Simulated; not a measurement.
# Na (P6_3/mmc): relaxation of cell and ions, by script

What cell does Na (P6_3/mmc) relax to? The task is a relaxation of cell and ions, for Na (P6_3/mmc).

This is Na in the hcp structure; at room conditions it is bcc.

Computed with an electronic-structure code, driven from Python. Level of theory: DFT r2SCAN, plane waves, PAW.

### Step 1. The structure

The structure is hexagonal, space group P6_3/mmc (No. 194). Conventional cell: a = 3.767 Å, b = 3.767 Å, c = 6.154 Å, α = 90.00°, β = 90.00°, γ = 120.00°. Na (site symmetry -6m2) has 12 Na at 3.77 Å in its first shell of neighbours.

No structure file is read: the coordinates are typed or built in the script.

### Step 2. The code

The input, vcrelax.py:

```python
# -*- coding: utf-8 -*-
'''Cell relaxation of Na.'''

import json

import dft as az
from ase.data import atomic_numbers
import matplotlib.pyplot as plt
import numpy as np
import spglib

MESH = (12, 12, 7)
OCCUPATIONS = 'methfessel_paxton'
WIDTH_EV = 0.1
FORCE_TOL = 0.03

def edges_and_angles(cell):
    cell = np.asarray(cell)
    a, b, c = np.linalg.norm(cell, axis=1)
    cosines = cell[1] @ cell[2] / (b * c), cell[0] @ cell[2] / (a * c), cell[0] @ cell[1] / (a * b)
    return (a, b, c, *np.degrees(np.arccos(cosines)))

crystal = (
    az.Lattice.from_parameters(3.767, 3.767, 6.154, alpha=90, beta=90, gamma=120)
    .space_group(194)
    .atom('Na', (1 / 3, 2 / 3, 0.25))
)

# every cell quantity that the symmetry leaves free
base = (
    crystal.calculation()
    .functional(az.Functional.R2SCAN)
    .kpoints(*MESH)
    .occupations(OCCUPATIONS, width=WIDTH_EV)
    .relax(force_tolerance=FORCE_TOL, cell=True, stress_tolerance=0.05)
    .potential()
)
done = base.run(threads=1, pin='off', events_out='stream.ndjson')
with open('stream.ndjson') as stream:
    events = [json.loads(line) for line in stream]
steps = [e['data'] for e in events if e['event'] == 'relax_step']
summary = done.report
print('step   energy (eV)     max comp. (eV/A)   P (GPa)  SCF')
for s in steps:
    print(f'{s["step"]:4d} {s["lagrangian_ev"]:15.5f} {s["allowed_force_max_ev_ang"]:12.4f} {s["pressure_gpa"]:10.3f} {s["n_scf"]:5d}')

first, last = steps[0], steps[-1]
symbols = [site.symbol for site in done.lattice.sites]
print(f'energy gained {first["lagrangian_ev"] - last["lagrangian_ev"]:.4f} eV in {len(steps) - 1} steps')
for label, vectors in (('before', first['cell_ang']), ('after', done.lattice.cell_ang)):
    print(label, 'a b c (A) {:.4f} {:.4f} {:.4f}  angles {:.2f} {:.2f} {:.2f}'.format(*edges_and_angles(vectors)), f' V = {abs(np.linalg.det(vectors)):.3f} A^3')
print('final stress xx yy zz (GPa, compression positive):', np.round(np.diag(summary['stress_gpa']), 3) + 0.0)

fig, (top, bottom) = plt.subplots(2, 1, sharex=True, figsize=(4.5, 4))
top.plot([s['lagrangian_ev'] - last['lagrangian_ev'] for s in steps], 'o-')
top.set_ylabel('E - E(final) (eV)')
bottom.semilogy([max(s['allowed_force_max_ev_ang'], 1e-6) for s in steps], 's-')
bottom.set(xlabel='step', ylabel='largest force (eV/A)')
fig.tight_layout()
fig.savefig('relax.png', dpi=100)

fractions = [site.position_frac for site in done.lattice.sites]
numbers = [atomic_numbers[s] for s in symbols]
for tolerance in (1e-3, 1e-2, 1e-1):
    print(f'space group at {tolerance} A:', spglib.get_spacegroup((done.lattice.cell_ang, fractions, numbers), symprec=tolerance))

print(f'free energy      {summary["free_energy_ev"]:.5f} eV')
print(f'per atom         {summary["free_energy_ev"] / len(done.lattice.sites):.5f} eV')
print(f'SCF iterations   {summary["n_iterations"]}  (converged: {summary["converged"]})')

v = done.potential()
line = v.v_es_ev.mean(axis=(0, 1))
print('planar mean of the electrostatic potential along the third grid axis (eV):')
print(np.round(line[:: max(len(line) // 12, 1)], 3))

print(len(summary['kpoints_frac']), 'irreducible k-points (fractions, weight)')
for k, weight in list(zip(summary['kpoints_frac'], summary['kweights']))[:12]:
    print('  {:8.4f} {:8.4f} {:8.4f}'.format(*k), f'{weight:10.6f}')
```

### Step 3. The input behind the calls

The package turns the script's settings into the engine's input:

```yaml
crystal:
  lattice:
    a: 3.767
    b: 3.767
    c: 6.154
    alpha: 90.0
    beta: 90.0
    gamma: 120.0
  space_group: 194
  atoms:
    - { symbol: Na, position: [0.3333333333333333, 0.6666666666666666, 0.25] }
kpoints:
  mp_grid:
    grid: [12, 12, 7]
hamiltonian:
  xc: r2scan
scf:
  occupations:
    method: methfessel_paxton
    width: 0.1
relax:
  f_tol: 0.03
  cell:
    stress_tol: 0.05
output:
  write_potential: true
```

### Step 4. The run

The run is started by

```
$ python vcrelax.py
```

Log:

```text
DeckWarning: basis.ecutwfc = 500 eV, auto-derived from the records' recommended cutoffs: set by Na (their level for a meta-GGA)
step   energy (eV)     max comp. (eV/A)   P (GPa)  SCF
   1     -2977.22857       0.0000     -0.016     5
   2     -2977.22875       0.0000     -0.013     3
   3     -2977.22900       0.0000      0.000     5
   4     -2977.22899       0.0000      0.000     5
energy gained 0.0004 eV in 3 steps
before a b c (A) 3.7670 3.7670 6.1540  angles 90.00 90.00 120.00  V = 75.627 A^3
after a b c (A) 3.7799 3.7799 6.0994  angles 90.00 90.00 120.00  V = 75.469 A^3
final stress xx yy zz (GPa, compression positive): [-0.003 -0.003  0.006]
space group at 0.001 A: P6_3/mmc (194)
space group at 0.01 A: P6_3/mmc (194)
space group at 0.1 A: P6_3/mmc (194)
free energy      -2977.22899 eV
per atom         -1488.61450 eV
SCF iterations   5  (converged: True)
planar mean of the electrostatic potential along the third grid axis (eV):
[ 3.591  3.143  1.66  -2.434 -4.22  -0.029  2.568  3.479  3.479  2.568
 -0.029 -4.22  -2.434  1.66   3.143]
76 irreducible k-points (fractions, weight)
    0.0000   0.0000   0.0000   0.000992
    0.0000   0.0000   0.1429   0.001984
    0.0000   0.0000   0.2857   0.001984
    0.0000   0.0000   0.4286   0.001984
    0.0000   0.0833   0.0000   0.005952
    0.0000   0.0833   0.1429   0.011905
    0.0000   0.0833   0.2857   0.011905
    0.0000   0.0833   0.4286   0.011905
    0.0000   0.1667   0.0000   0.005952
    0.0000   0.1667   0.1429   0.011905
    0.0000   0.1667   0.2857   0.011905
    0.0000   0.1667   0.4286   0.011905
```

(Warnings from the package without file and line.)

Run time: 32 s. Hardware: 1 thread of Arm Neoverse V1, shared host; peak memory 0.67 GiB.

### Step 5. What the engine kept of the run

From the engine's report, whether the script printed it or not:

```csv
item,value
SCF cycles in all,18
k-points solved,76
plane waves,1907
bands,13
valence electrons,18
free energy (eV),-2977.22899
Fermi level (eV),1.702
"lowest empty less highest filled level on the mesh, by band count (eV)",-4.042
pressure (GPa; positive when compressed),0.00
```

### Step 6. Path of the relaxation

The steps of the relaxation:

| step | energy from step 1 (eV/cell) | largest force component (eV/Å) | pressure (GPa) | volume (Å³) |
| --- | --- | --- | --- | --- |
| 1 | 0.0000 | 0.0000 | -0.02 | 75.63 |
| 2 | -0.0002 | 0.0000 | -0.01 | 75.60 |
| 3 | -0.0004 | 0.0000 | 0.00 | 75.47 |
| 4 | -0.0004 | 0.0000 | 0.00 | 75.47 |

Step 1 is the start. Step 4 repeats the geometry before it on a plane-wave basis chosen anew for that cell, so its energy need not be comparable with the rows above.

|  | before | after | change |
| --- | --- | --- | --- |
| a (Å) | 3.767 | 3.780 | +0.3 % |
| b (Å) | 3.767 | 3.780 | +0.3 % |
| c (Å) | 6.154 | 6.099 | -0.9 % |
| volume (Å³/atom) | 37.81 | 37.73 | -0.2 % |
| shortest distance (Å) | 3.767 | 3.750 | -0.4 % |
| space group (0.01 Å) | P6_3/mmc | P6_3/mmc | same |

The run keeps the 24 symmetry operations of the start, so it could not have lowered the symmetry.

### Step 7. Results

```
                                         quantity                                                                       value
                                      free energy                                          -2977.2290 eV (-1488.6145 eV/atom)
                          moves of the relaxation                                                                           2
energy gained (ahead of the last change of basis)                                                                0.2 meV/atom
                     last largest force component                                                                 0.0000 eV/Å
                        relaxed conventional cell  a = 3.780 Å, b = 3.780 Å, c = 6.099 Å, α = 90.00°, β = 90.00°, γ = 120.00°
                           space group at the end                                                                    P6_3/mmc
```

Over 2 moves the cell shrank by 0.2 % in volume, and the space group stayed P6_3/mmc. What to keep in mind:
- Forces vanish by symmetry, so the ions can't move, and the end may be a saddle.
- Energies along a relaxation are free energies. Rows at an unchanged volume are solved on a plane-wave basis chosen afresh for that cell, so the energy jumps there and such rows are no steps of the walk.
- These metals are very soft, so angles and axial ratios aren't settled by this mesh and stress tolerance.
- This isn't the structure that Na takes at ambient conditions.
